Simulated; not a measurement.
# WS2: single points about a listed cell

Aim: see how energy, forces, stress and gap of WS2 answer to further strains and shifts, swapped elements, distortions that keep the symmetry. Nothing is relaxed unless a step says so.

Method: DFT PBEsol, scalar-relativistic, plane waves, PAW.

### 1 Starting point

The structure is trigonal, space group R3m (No. 160). Conventional cell: a = 3.158 Å, b = 3.158 Å, c = 18.490 Å, α = 90.00°, β = 90.00°, γ = 120.00°. Around W (site symmetry 3m) lie 6 S at 2.39 to 2.42 Å. S (site symmetry 3m) has 3 W at 2.39 Å as nearest neighbours. Around S (site symmetry 3m) lie 3 W at 2.42 Å.

Structure file:

```
CELL_PARAMETERS angstrom
1.57900 0.91164 6.16333
-1.57900 0.91164 6.16333
0.00000 -1.82327 6.16333
ATOMIC_POSITIONS crystal
W 0.00000 0.00000 0.00000
S 0.75030 0.75030 0.75030
S 0.58100 0.58100 0.58100
```

The structure comes from the Crystallography Open Database.

### 2 A change within the space group

What differs from the listed cell: strain xx, yy, zz, yz, xz, xy = +6.4, +6.4, -2.6, +0.0, +0.0, +0.0 %; atoms moved by 0.15 Å root mean square, at most 0.21 Å.

input.yaml

```yaml
crystal:
  lattice:
    - [1.680640639, 0.9703183253, 6.0053638521]
    - [-1.680640639, 0.9703183253, 6.0053638521]
    - [0.0, -1.9406366507, 6.0053638521]
  atoms:
    - { symbol: W, position: [-0.0054126083, -0.0054126083, -0.0054126083] }
    - { symbol: S, position: [0.7442457859, 0.7442457859, 0.7442457859] }
    - { symbol: S, position: [0.5924668224, 0.5924668224, 0.5924668224] }
basis:
  ecutwfc: 420
kpoints:
  mp_grid: { grid: [12, 12, 12] }
hamiltonian:
  xc: pbesol
scf:
  occupations: { method: gaussian, width: 0.02 }
output:
  forces: true
  stress: true
  eigenvalues: true
```

The log of the run (excerpt; [...] marks lines left out):

```text
Warning: RAYON_NUM_THREADS=1 ignored (pool sized by the plan → 1); use --threads N
[...]
Pseudopotentials: kind: paw
Pseudopotential: W, paw, valence charge 14, recommended cutoff 420 eV (normal), W.paw
Pseudopotential: S, paw, valence charge 6, recommended cutoff 420 eV (normal), S.paw
Functional definition: PBEsol
[...]
Crystal: 3 atoms, lattice volume = 58.760 Å³
Basis set: ecut = 420 eV, 1179 PW (Γ), FFT grids on a1−a3, a2−a3, a3, exchange–correlation on 48×48×90 points (8 copies of the dense FFT grid, shifted against one another)
Bands: 17, of which v1, the nominal top of the filled ones, is band 13 counted from 1 (12 counted from 0)
Symmetry: 6 space group operations
Space group: R3m (ITA 160), of the structure as read, at distance tolerance 3.9e-5 Å
k-points: 189 of 1728 (time reversal used)
[...]
SCF iter   1: F=—  HF=-12028.097417 eV  |F-HF|=—  |Δ(HF+E_count)|=         —  Δρ=7.38e-3  dr2=3.77e-2  ethr=1.77e-3  ⟨swp⟩=6.1  Hψ=19072  notcnv=0
[...]
SCF iter   8: F=-12028.093254 eV  HF=-12028.093254 eV  |F-HF|=2.69e-10  |Δ(HF+E_count)|=   1.86e-8  Δρ=5.49e-6  dr2=1.23e-8  ethr=3.85e-10  ⟨swp⟩=6.3  Hψ=14812  notcnv=0
[...]
SCF converged after 8 iterations
Free energy (F): -12028.093254 eV
[...]
E sigma→0 (E₀):  -12028.092862 eV
Entropy (-TS):   -0.000785 eV (-0.262 meV/atom)
Fermi energy:    10.355601 eV
[...]
--- Forces (eV/Å), atoms counted from 1 ---
  atom   1  W      0.00000000    -0.00000000     3.66594606
  atom   2  S      0.00000000    -0.00000000     0.88897307
  atom   3  S      0.00000000     0.00000000    -4.55488707
[...]
--- Stress (GPa, compression-positive) ---
       -5.032701       0.000000       0.000000
        0.000000      -5.032701      -0.000000
        0.000000      -0.000000      18.364543
  P = ⅓ Tr σ = 2.7664 GPa (27.664 kbar)
--- Band table (eV; the first three rows and the last of 189) ---
  k-point 0: bands = ["-64.5339", "-28.8057", "-28.8057", "-28.7593", "-5.6621", "-2.9634", "2.9392", "5.1402", "5.1402", "7.0682", "7.0682", "9.1336", "10.6445", "11.7758", "11.7758", "13.0726", "13.0726"]
[...]
```

Run time: 13 s. Hardware: 1 thread of an x86-64 CPU, shared host; peak memory 0.54 GiB.

### 3 Substitution of an element, cell strained: W → Re, first probe

The change: Re takes all sites of W, and lengths are scaled by 0.982 as a first guess of the size; strain xx, yy, zz, yz, xz, xy = +1.8, +1.8, +1.8, +0.0, +0.0, +0.0 %.

input.yaml

```yaml
crystal:
  lattice:
    - [1.5794619617, 0.9119027888, 6.1651316805]
    - [-1.5794619617, 0.9119027888, 6.1651316805]
    - [0.0, -1.8238055776, 6.1651316805]
  atoms:
    - { symbol: Re, position: [0.0, 0.0, 0.0], spin: 1.0 }
    - { symbol: S, position: [0.7503, 0.7503, 0.7503] }
    - { symbol: S, position: [0.581, 0.581, 0.581] }
basis:
  ecutwfc: 420
kpoints:
  mp_grid: { grid: [6, 6, 6] }
hamiltonian:
  xc: pbesol
scf:
  occupations: { method: gaussian, width: 0.1 }
  lower_state_search: "off"
output:
  forces: true
  stress: true
  eigenvalues: true
  populations: true
magnetization:
  spin_polarized: true
```

The log of the run (excerpt; [...] marks lines left out):

```text
Warning: RAYON_NUM_THREADS=1 ignored (pool sized by the plan → 1); use --threads N
[...]
[... 1 set-up line as earlier in the session ...]
Pseudopotential: Re, paw, valence charge 15, recommended cutoff 420 eV (normal), Re.paw
[... 2 set-up lines as earlier in the session ...]
[...]
Crystal: 3 atoms, lattice volume = 53.278 Å³
Basis set: ecut = 420 eV, 1023 PW (Γ), FFT grids on a1−a3, a2−a3, a3, exchange–correlation on 48×48×90 points (8 copies of the dense FFT grid, shifted against one another)
Bands: 18, of which v1, the nominal top of the filled ones, is band 14 counted from 1 (13 counted from 0)
[... 1 set-up line as earlier in the session ...]
Space group: R3m (ITA 160), of the structure as read, at distance tolerance 3.8e-5 Å
Magnetic group: BNS 160.65 (UNI 1295), of the structure as read, at distance tolerance 3.8e-5 Å
k-points: 32 of 216 (time reversal used)
[...]
Starting moments: Σ|m| = 1 μB on 1 of 3 sites
[...]
WARN: the starting moments were not kept: the SCF closed with an absolute magnetisation of 1.4e-4 μB, where they sum to 1 μB in size (1 site). That is at most 0.1 of that sum. Measured as dr2_m measures the in/out step, that magnetisation stands 4.9e-9 eV from none, at or under the [...]
Free energy (F): -12508.005439 eV
[...]
E sigma→0 (E₀):  -12507.995855 eV
Entropy (-TS):   -0.019169 eV (-6.390 meV/atom)
Fermi energy:    12.629408 eV
[...]
--- Forces (eV/Å), atoms counted from 1 ---
  atom   1  Re     0.00000000     0.00000000    -0.15729236
  atom   2  S     -0.00000000    -0.00000000    -0.04666934
  atom   3  S      0.00000000     0.00000000     0.20395811
[...]
--- Stress (GPa, compression-positive) ---
       -4.553702       0.000000       0.000000
        0.000000      -4.553702       0.000000
        0.000000       0.000000      -2.096172
  P = ⅓ Tr σ = -3.7345 GPa (-37.345 kbar)
--- Band table (eV; the first three rows and the last of 64) ---
  k-point 0 ↑: bands = ["-68.9571", "-30.8991", "-30.7519", "-30.7519", "-4.1648", "-2.2012", "3.8032", "7.6454", "7.6454", "8.8271", "8.8271", "9.7390", "10.0398", "13.2974", "13.2974", "13.6999", "13.6999", "16.0662"]
[...]
--- Löwdin populations: 3 sites ---
  site symbol       q [e]    m [muB]
     0     Re     14.5379     0.0001
     1      S      6.0774     0.0000
     2      S      6.1065     0.0000
  spilling = 0.010304 (of n_electrons = 27.000000)
```

It took 9.6 s on 1 thread of an x86-64 CPU, shared host; peak memory 0.4 GiB.

Site by site:

```
atom  Löwdin electrons
 Re1             14.54
  S2              6.08
  S3              6.11
```

The Löwdin counts miss 0.28 of the 27 electrons, which the atomic orbitals do not span, so they are no charges.

### 4 Substitution of an element, cell strained: W → Re

input.yaml

```yaml
crystal:
  lattice:
    - [1.5794619617, 0.9119027888, 6.1651316805]
    - [-1.5794619617, 0.9119027888, 6.1651316805]
    - [0.0, -1.8238055776, 6.1651316805]
  atoms:
    - { symbol: Re, position: [0.0, 0.0, 0.0] }
    - { symbol: S, position: [0.7503, 0.7503, 0.7503] }
    - { symbol: S, position: [0.581, 0.581, 0.581] }
basis:
  ecutwfc: 420
kpoints:
  mp_grid: { grid: [15, 15, 15] }
hamiltonian:
  xc: pbesol
scf:
  occupations: { method: gaussian, width: 0.1 }
output:
  forces: true
  stress: true
  eigenvalues: true
```

The log of the run (excerpt; [...] marks lines left out):

```text
Warning: RAYON_NUM_THREADS=1 ignored (pool sized by the plan → 1); use --threads N
[...]
[... 4 set-up lines as earlier in the session ...]
[...]
Crystal: 3 atoms, lattice volume = 53.278 Å³
Basis set: ecut = 420 eV, 1023 PW (Γ), FFT grids on a1−a3, a2−a3, a3, exchange–correlation on 48×48×90 points (8 copies of the dense FFT grid, shifted against one another)
Bands: 18, of which v1, the nominal top of the filled ones, is band 14 counted from 1 (13 counted from 0)
[... 2 set-up lines as earlier in the session ...]
k-points: 344 of 3375 (time reversal used)
[...]
SCF iter   8: F=-12508.015102 eV  HF=-12508.015102 eV  |F-HF|=1.26e-9  |Δ(HF+E_count)|=   2.54e-8  Δρ=2.60e-6  dr2=5.72e-9  ethr=3.70e-10  ⟨swp⟩=4.8  Hψ=21903  notcnv=0
[...]
SCF converged after 8 iterations
Free energy (F): -12508.015102 eV
[...]
E sigma→0 (E₀):  -12508.006495 eV
Entropy (-TS):   -0.017214 eV (-5.738 meV/atom)
Fermi energy:    12.613811 eV
[...]
--- Forces (eV/Å), atoms counted from 1 ---
  atom   1  Re     0.00000000    -0.00000000    -0.17238145
  atom   2  S      0.00000000    -0.00000000    -0.15613641
  atom   3  S      0.00000000     0.00000000     0.32850341
[...]
--- Stress (GPa, compression-positive) ---
       -4.027606       0.000000       0.000000
        0.000000      -4.027606       0.000000
        0.000000       0.000000      -2.825319
  P = ⅓ Tr σ = -3.6268 GPa (-36.268 kbar)
--- Band table (eV; the first three rows and the last of 344) ---
  k-point 0: bands = ["-68.9389", "-30.8684", "-30.7406", "-30.7406", "-4.1615", "-2.2012", "3.8077", "7.6547", "7.6547", "8.8368", "8.8368", "9.7487", "10.0426", "13.3005", "13.3005", "13.7009", "13.7009", "16.0743"]
[...]
```

Run time: 20 s. Hardware: 1 thread of an x86-64 CPU, shared host; peak memory 0.65 GiB.

### 5 A distortion that keeps the symmetry

Against the listed cell: strain xx, yy, zz, yz, xz, xy = -0.3, -0.3, -9.3, +0.0, +0.0, +0.0 %; atoms moved by 0.15 Å root mean square, at most 0.18 Å.

input.yaml

```yaml
crystal:
  lattice:
    - [1.5742318031, 0.9088831553, 5.5900170434]
    - [-1.5742318031, 0.9088831553, 5.5900170434]
    - [0.0, -1.8177663106, 5.5900170434]
  atoms:
    - { symbol: W, position: [-6.12448e-05, -6.12448e-05, -6.12448e-05] }
    - { symbol: S, position: [0.7602662207, 0.7602662207, 0.7602662207] }
    - { symbol: S, position: [0.5710950241, 0.5710950241, 0.5710950241] }
basis:
  ecutwfc: 420
kpoints:
  mp_grid: { grid: [12, 12, 12] }
hamiltonian:
  xc: pbesol
scf:
  occupations: { method: gaussian, width: 0.02 }
output:
  forces: true
  stress: true
  eigenvalues: true
  populations: true
```

The log of the run (excerpt; [...] marks lines left out):

```text
Warning: RAYON_NUM_THREADS=1 ignored (pool sized by the plan → 1); use --threads N
[...]
[... 4 set-up lines as earlier in the session ...]
[...]
Crystal: 3 atoms, lattice volume = 47.989 Å³
Basis set: ecut = 420 eV, 949 PW (Γ), FFT grids on a1−a3, a2−a3, a3, exchange–correlation on 48×48×80 points (8 copies of the dense FFT grid, shifted against one another)
Bands: 17, of which v1, the nominal top of the filled ones, is band 13 counted from 1 (12 counted from 0)
[... 1 set-up line as earlier in the session ...]
Space group: R3m (ITA 160), of the structure as read, at distance tolerance 3.6e-5 Å
k-points: 189 of 1728 (time reversal used)
[...]
SCF converged after 6 iterations
Free energy (F): -12028.918160 eV
[...]
E sigma→0 (E₀):  -12028.918160 eV
Fermi energy:    14.161185 eV
[...]
--- Forces (eV/Å), atoms counted from 1 ---
  atom   1  W      0.00000000    -0.00000000    -0.38785636
  atom   2  S      0.00000000     0.00000000    -0.64107889
  atom   3  S     -0.00000000    -0.00000000     1.02892411
[...]
--- Stress (GPa, compression-positive) ---
       -0.073548       0.000000       0.000000
        0.000000      -0.073548      -0.000000
        0.000000      -0.000000       1.959161
  P = ⅓ Tr σ = 0.6040 GPa (6.040 kbar)
--- Band table (eV; the first three rows and the last of 189) ---
  k-point 0: bands = ["-61.0006", "-25.3094", "-25.1091", "-25.1091", "-2.5036", "0.1496", "5.1825", "10.0983", "10.0983", "11.2254", "11.2254", "12.1109", "13.1491", "15.4802", "15.4802", "16.1279", "16.1279"]
[...]
--- Löwdin populations: 3 sites ---
  site symbol       q [e]
     0      W     13.5849
     1      S      6.0757
     2      S      6.0973
  spilling = 0.009312 (of n_electrons = 26.000000)
```

It took 13 s on 1 thread of an x86-64 CPU, shared host; peak memory 0.49 GiB.

By site:

```
atom  Löwdin electrons
  W1             13.58
  S2              6.08
  S3              6.10
```

The Löwdin counts miss 0.24 of the 26 electrons, which the atomic orbitals do not span, so they are no charges.

### 6 A distortion that keeps the symmetry

The change: strain xx, yy, zz, yz, xz, xy = -0.7, -0.7, +2.3, +0.0, +0.0, +0.0 %; atoms moved by 0.03 Å root mean square, at most 0.04 Å.

input.yaml

```yaml
crystal:
  lattice:
    - [1.5678684316, 0.905209261, 6.3047784235]
    - [-1.5678684316, 0.905209261, 6.3047784235]
    - [0.0, -1.810418522, 6.3047784235]
  atoms:
    - { symbol: W, position: [0.0012802669, 0.0012802669, 0.0012802669] }
    - { symbol: S, position: [0.7513089404, 0.7513089404, 0.7513089404] }
    - { symbol: S, position: [0.5787107927, 0.5787107927, 0.5787107927] }
basis:
  ecutwfc: 420
kpoints:
  mp_grid: { grid: [12, 12, 12] }
hamiltonian:
  xc: pbesol
scf:
  occupations: { method: gaussian, width: 0.02 }
output:
  forces: true
  stress: true
  eigenvalues: true
  populations: true
```

The log of the run (excerpt; [...] marks lines left out):

```text
Warning: RAYON_NUM_THREADS=1 ignored (pool sized by the plan → 1); use --threads N
[...]
[... 4 set-up lines as earlier in the session ...]
[...]
Crystal: 3 atoms, lattice volume = 53.688 Å³
Basis set: ecut = 420 eV, 1029 PW (Γ), FFT grids on a1−a3, a2−a3, a3, exchange–correlation on 48×48×90 points (8 copies of the dense FFT grid, shifted against one another)
Bands: 17, of which v1, the nominal top of the filled ones, is band 13 counted from 1 (12 counted from 0)
[... 2 set-up lines as earlier in the session ...]
k-points: 189 of 1728 (time reversal used)
[...]
SCF converged after 7 iterations
Free energy (F): -12028.956787 eV
[...]
E sigma→0 (E₀):  -12028.956787 eV
Fermi energy:    11.723572 eV
[...]
--- Forces (eV/Å), atoms counted from 1 ---
  atom   1  W      0.00000000     0.00000000    -1.58024595
  atom   2  S     -0.00000000     0.00000000    -0.32191050
  atom   3  S      0.00000000     0.00000000     1.90208123
[...]
--- Stress (GPa, compression-positive) ---
       -2.375903       0.000000       0.000000
        0.000000      -2.375903       0.000000
        0.000000       0.000000     -10.531355
  P = ⅓ Tr σ = -5.0944 GPa (-50.944 kbar)
--- Band table (eV; the first three rows and the last of 189) ---
  k-point 0: bands = ["-63.0534", "-27.3506", "-27.1263", "-27.1263", "-4.0042", "-2.2041", "3.8649", "8.3078", "8.3078", "9.5484", "9.6012", "9.6012", "10.1397", "13.6222", "13.6222", "14.0399", "14.0399"]
[...]
--- Löwdin populations: 3 sites ---
  site symbol       q [e]
     0      W     13.5536
     1      S      6.0878
     2      S      6.1239
  spilling = 0.009028 (of n_electrons = 26.000000)
```

Wall time 15 s (1 thread of an x86-64 CPU, shared host); peak memory 0.51 GiB.

By site:

```
atom  Löwdin electrons
  W1             13.55
  S2              6.09
  S3              6.12
```

The Löwdin counts miss 0.23 of the 26 electrons, which the atomic orbitals do not span, so they are no charges.

### 7 A distortion that keeps the symmetry

What differs from the listed cell: strain xx, yy, zz, yz, xz, xy = -2.1, -2.1, +6.9, +0.0, +0.0, +0.0 %; atoms moved by 0.03 Å root mean square, at most 0.04 Å.

input.yaml

```yaml
crystal:
  lattice:
    - [1.5457940062, 0.8924645856, 6.5884148701]
    - [-1.5457940062, 0.8924645856, 6.5884148701]
    - [0.0, -1.7849291712, 6.5884148701]
  atoms:
    - { symbol: W, position: [-0.0019080412, -0.0019080412, -0.0019080412] }
    - { symbol: S, position: [0.7501502583, 0.7501502583, 0.7501502583] }
    - { symbol: S, position: [0.5830577829, 0.5830577829, 0.5830577829] }
basis:
  ecutwfc: 420
kpoints:
  mp_grid: { grid: [12, 12, 12] }
hamiltonian:
  xc: pbesol
scf:
  occupations: { method: gaussian, width: 0.02 }
output:
  forces: true
  stress: true
  eigenvalues: true
  populations: true
```

The log of the run (excerpt; [...] marks lines left out):

```text
Warning: RAYON_NUM_THREADS=1 ignored (pool sized by the plan → 1); use --threads N
[...]
[... 4 set-up lines as earlier in the session ...]
[...]
Crystal: 3 atoms, lattice volume = 54.535 Å³
Basis set: ecut = 420 eV, 1073 PW (Γ), FFT grids on a1−a3, a2−a3, a3, exchange–correlation on 48×48×96 points (8 copies of the dense FFT grid, shifted against one another)
Bands: 17, of which v1, the nominal top of the filled ones, is band 13 counted from 1 (12 counted from 0)
[... 2 set-up lines as earlier in the session ...]
k-points: 189 of 1728 (time reversal used)
[...]
SCF converged after 8 iterations
Free energy (F): -12028.945539 eV
[...]
E sigma→0 (E₀):  -12028.945539 eV
Fermi energy:    11.254337 eV
[...]
--- Forces (eV/Å), atoms counted from 1 ---
  atom   1  W      0.00000000     0.00000000     1.07796357
  atom   2  S      0.00000000    -0.00000000    -1.71438000
  atom   3  S      0.00000000     0.00000000     0.63643117
[...]
--- Stress (GPa, compression-positive) ---
        1.354417       0.000000       0.000000
        0.000000       1.354417       0.000000
       -0.000000       0.000000     -11.620998
  P = ⅓ Tr σ = -2.9707 GPa (-29.707 kbar)
--- Band table (eV; the first three rows and the last of 189) ---
  k-point 0: bands = ["-63.2706", "-27.5981", "-27.3195", "-27.3195", "-4.3365", "-2.6876", "3.6125", "8.1948", "8.1948", "8.9389", "9.4832", "9.4832", "9.5507", "13.5695", "13.5695", "13.7582", "13.7582"]
[...]
--- Löwdin populations: 3 sites ---
  site symbol       q [e]
     0      W     13.5673
     1      S      6.1084
     2      S      6.0876
  spilling = 0.009106 (of n_electrons = 26.000000)
```

Wall time 15 s (1 thread of an x86-64 CPU, shared host); peak memory 0.51 GiB.

Per atom:

```
atom  Löwdin electrons
  W1             13.57
  S2              6.11
  S3              6.09
```

The Löwdin counts miss 0.24 of the 26 electrons, which the atomic orbitals do not span, so they are no charges.

### 8 Results

| step | case | energy (meV/atom) | pressure (GPa) | largest force (eV/Å) | gap on the mesh (eV) |
| --- | --- | --- | --- | --- | --- |
|  | listed cell, run earlier | 0 | -0.6 | 0.60 | 0.97 |
| 2 | a change within the space group | +324.4 | 2.8 | 4.55 | 0.00 |
| 4 | substitution of an element, cell strained: W → Re | n/a | -3.6 | 0.33 | 0.00 |
| 5 | a distortion that keeps the symmetry | +49.3 | 0.6 | 1.03 | 0.47 |
| 6 | a distortion that keeps the symmetry | +36.4 | -5.1 | 1.90 | 1.00 |
| 7 | a distortion that keeps the symmetry | +40.2 | -3.0 | 1.71 | 1.29 |

Energies are counted from the listed cell, with the smearing taken to zero. Other atoms or functionals have another zero of energy (n/a). A gap of 0.00 means none on the mesh at this level.

**Reading.** The listed cell carries -0.6 GPa and forces up to 0.60 eV/Å at this level, so it is not this functional's equilibrium. The comparable points lie above the listed cell. The costliest is step 2, at 324 meV/atom. Among the distorted cells of the listed formula and level the largest force, 4.55 eV/Å, acts on S3 in step 2. Among the distorted cells of the listed formula and level the gap runs from none (metal) to 1.29 eV. Spin-orbit coupling is left out, which matters for the bands of Re, W. 

The gaps are Kohn-Sham values of a semilocal functional, not quasiparticle or optical gaps. Such gaps usually fall short of the measured ones.
